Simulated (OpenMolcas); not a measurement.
# Nb³⁺ among point charges: CASSCF and CASPT2 levels and susceptibility, part 2 of 2

Aim: the splitting of the states of Nb³⁺ in the field of 6 point charges, its lowest levels with spin-orbit coupling and its magnetic susceptibility.

OpenMolcas 26.06; ANO-RCC-VDZP, DKH2, active space 2 electrons in 5 orbitals (4d), orbitals: per spin and parity. Surroundings: 6 point charges of -0.85 e arranged as an octahedron (Oh), 1.99 Å from the ion.

## 6. CASPT2: IPEA 0.25, imaginary shift 0.1 (closed shells correlated: 4s 4p)

Input file a.inp:

```
>>> COPY JOB001 $Project.JobIph
&CASPT2
Multistate=10 1 2 3 4 5 6 7 8 9 10
NoMult
Frozen=8 6
IPEA=0.25
Imaginary=0.1
MaxIter=60
WThr=0.0 0.3 0.05
PrWF=0.5
NoMix
>>> COPY JOB002 $Project.JobIph
&CASPT2
Multistate=15 1 2 3 4 5 6 7 8 9 10 11 12 13 14 15
NoMult
Frozen=8 6
IPEA=0.25
Imaginary=0.1
MaxIter=60
WThr=0.0 0.3 0.05
PrWF=0.5
NoMix
```

Started as:

```sh
OMP_NUM_THREADS=1 MOLCAS_MEM=1689 MOLCAS_PROJECT=a pymolcas a.inp > a.log
```

What it wrote:

```text
Orbital specifications:
      -----------------------

      Symmetry species                           1   2
                                                ag  au
      Frozen orbitals                            8   6
      Inactive orbitals                          1   3
      Active orbitals                            5   0
      Secondary orbitals                         7  13
      Deleted orbitals                           0   0
      Number of basis functions                 21  22
Type of calculation                        SS-CASPT2
      Fock operator                              state-specific
      IPEA shift                                 0.25
      Real shift                                 0.00
      Imaginary shift                            0.10
      The input orbitals will be transformed to quasi-canonical
Reference energy:       -3819.3031015386
      E2 (Non-variational):      -0.1704893743
      Shift correction:          -0.0001198529
      E2 (Variational):          -0.1706092273
      Total energy:           -3819.4737107658
      Residual norm:              0.0000000732
      Reference weight:           0.95881
      Contributions to the CASPT2 correlation energy
      Active & Virtual Only:         -0.0041232328
      One Inactive Excited:          -0.0609836162
      Two Inactive Excited:          -0.1053825253
Reference energy:       -3819.3031015386
      E2 (Non-variational):      -0.1704795502
      Shift correction:          -0.0001198067
      E2 (Variational):          -0.1705993568
      Total energy:           -3819.4737008954
      Residual norm:              0.0000000732
      Reference weight:           0.95881
      Contributions to the CASPT2 correlation energy
      Active & Virtual Only:         -0.0041214478
      One Inactive Excited:          -0.0609780425
      Two Inactive Excited:          -0.1053800598
::    CASPT2 Root  1     Total energy:  -3819.47371077
::    CASPT2 Root  2     Total energy:  -3819.47370090
::    CASPT2 Root  3     Total energy:  -3819.47411736
::    CASPT2 Root  4     Total energy:  -3819.44116385
::    CASPT2 Root  5     Total energy:  -3819.44038012
::    CASPT2 Root  6     Total energy:  -3819.44113682
::    CASPT2 Root  7     Total energy:  -3819.40196892
::    CASPT2 Root  8     Total energy:  -3819.40246677
::    CASPT2 Root  9     Total energy:  -3819.40354860
::    CASPT2 Root 10     Total energy:  -3819.40353984
Orbital specifications:
      -----------------------

      Symmetry species                           1   2
                                                ag  au
      Frozen orbitals                            8   6
      Inactive orbitals                          1   3
      Active orbitals                            5   0
      Secondary orbitals                         7  13
      Deleted orbitals                           0   0
      Number of basis functions                 21  22
Type of calculation                        SS-CASPT2
      Fock operator                              state-specific
      IPEA shift                                 0.25
      Real shift                                 0.00
      Imaginary shift                            0.10
      The input orbitals will be transformed to quasi-canonical
Reference energy:       -3819.2546557293
      E2 (Non-variational):      -0.1793561669
      Shift correction:          -0.0002398082
      E2 (Variational):          -0.1795959751
      Total energy:           -3819.4342517045
      Residual norm:              0.0000002832
      Reference weight:           0.95239
      Contributions to the CASPT2 correlation energy
      Active & Virtual Only:         -0.0099808208
      One Inactive Excited:          -0.0609452090
      Two Inactive Excited:          -0.1084301371
Reference energy:       -3819.2546557293
      E2 (Non-variational):      -0.1793612864
      Shift correction:          -0.0002437996
      E2 (Variational):          -0.1796050861
      Total energy:           -3819.4342608154
      Residual norm:              0.0000002815
      Reference weight:           0.95233
      Contributions to the CASPT2 correlation energy
      Active & Virtual Only:         -0.0099901829
      One Inactive Excited:          -0.0609415800
      Two Inactive Excited:          -0.1084295236
::    CASPT2 Root  1     Total energy:  -3819.43425170
::    CASPT2 Root  2     Total energy:  -3819.43426082
::    CASPT2 Root  3     Total energy:  -3819.43441482
::    CASPT2 Root  4     Total energy:  -3819.43107763
::    CASPT2 Root  5     Total energy:  -3819.43105063
::    CASPT2 Root  6     Total energy:  -3819.39175822
::    CASPT2 Root  7     Total energy:  -3819.39237935
::    CASPT2 Root  8     Total energy:  -3819.39198170
::    CASPT2 Root  9     Total energy:  -3819.39326389
::    CASPT2 Root 10     Total energy:  -3819.38008262
::    CASPT2 Root 11     Total energy:  -3819.37997087
::    CASPT2 Root 12     Total energy:  -3819.37994200
::    CASPT2 Root 13     Total energy:  -3819.35246929
::    CASPT2 Root 14     Total energy:  -3819.35245910
::    CASPT2 Root 15     Total energy:  -3819.28985272
```

This run took 1.6 s in all on 1 thread of Intel Xeon Platinum 8488C (Sapphire Rapids), shared host.

SS-CASPT2: lowest energy less the reference's lowest, -0.1707 hartree; reference weights 0.944 to 0.960.

Spin-free states, with their symmetry labels:

```
state  degeneracy  E (cm-1)  free-ion L (%)
  3T1           3         0          F (96)
  3T2           3      7232         F (100)
  1T2           3      8677          D (71)
   1E           2      9389          D (58)
  3T1           3     15508          P (96)
  3A2           1     15775         F (100)
  1A1           1     17685          G (86)
  1T2           3     17954          G (71)
  1T1           3     20596         G (100)
   1E           2     26640          G (58)
  1A1           1     40381          S (86)
```

With spin-orbit coupling:

```csv
E (cm-1),Degeneracy,Label,2S+1
0,2,E,3
97,3,T2,3
1020,3,T1,3
1500,1,A1,3
7350,3,T2,3
7560,1,A2,3
8070,3,T1,3
8130,2,E,3
9590,3,T2,1
9970,2,E,1
15430,1,A1,3
15860,3,T1,3
16280,3,T2,3
16510,3,T2,3
16520,2,E,3
18420,1,A1,1
18840,3,T2,1
21260,3,T1,1
27350,2,E,1
41110,1,A1,1
```

Powder χT (cm³ K/mol): 0.00 at 2 K, 0.01 at 5 K, 0.01 at 10 K, 0.02 at 20 K, 0.06 at 50 K, 0.12 at 100 K, 0.18 at 150 K, 0.23 at 200 K, 0.29 at 250 K, 0.34 at 300 K.

A ligand-field fit to the states below 45000 cm-1 gives 10Dq = 8615 cm-1, B = 615 cm-1 and C = 2550 cm-1 (C/B = 4.14), with a deviation of 320 cm-1.

## 7. The methods side by side

A. CASSCF
B. SS-CASPT2, IPEA 0.25, imaginary shift 0.1 (closed shells correlated: 4s 4p)

```
method  ground state  first state of that spin (cm-1)  first gap with spin-orbit (cm-1)  χT at 300 K
     A           3T1                         3T2 7050                              98.5         0.34
     B           3T1                         3T2 7232                              96.9         0.34
```

## 8. Results

This closing draws on all 2 parts.

```
                                            quantity                                                                        value
                                              method  SS-CASPT2, IPEA 0.25, imaginary shift 0.1 (closed shells correlated: 4s 4p)
                              spin-free ground state                                              3T1, 3-fold in its orbital part
first state of the same spin within the active space                                                             3T2 at 7230 cm⁻¹
                                        lowest level                                               2-fold E, g = 0.00, 0.00, 0.00
                                          next level                                                                    96.9 cm⁻¹
                                         χT at 300 K                                                               0.34 cm³ K/mol
                           effective moment at 300 K                                                                      1.65 μB
```

Cost by method:

```
                                              method  time of its own steps  time with the reference
                                           A. CASSCF                  5.1 s                    5.1 s
B. SS-CASPT2, IPEA 0.25, imaginary shift 0.1, +4s 4p                  1.6 s                    6.7 s
```

Times are of one thread on a shared host.

What this shows: The spin-free ground state (3T1) comes to 96 % from free-ion F terms and keeps the highest spin of the shell. χT at 300 K is 0.34, against 1.00 cm³ K/mol for the spin alone, so spin-orbit coupling lowers it. A ligand-field fit to the states below 45000 cm-1 gives 10Dq = 8615 cm-1, B = 615 cm-1 and C = 2550 cm-1 (C/B = 4.14), with a deviation of 320 cm-1. CASPT2 does not keep the components of a term degenerate, and the means are used. The field of point charges can differ much from that of real complexes. This is an electrostatic model: the charges have no orbitals.
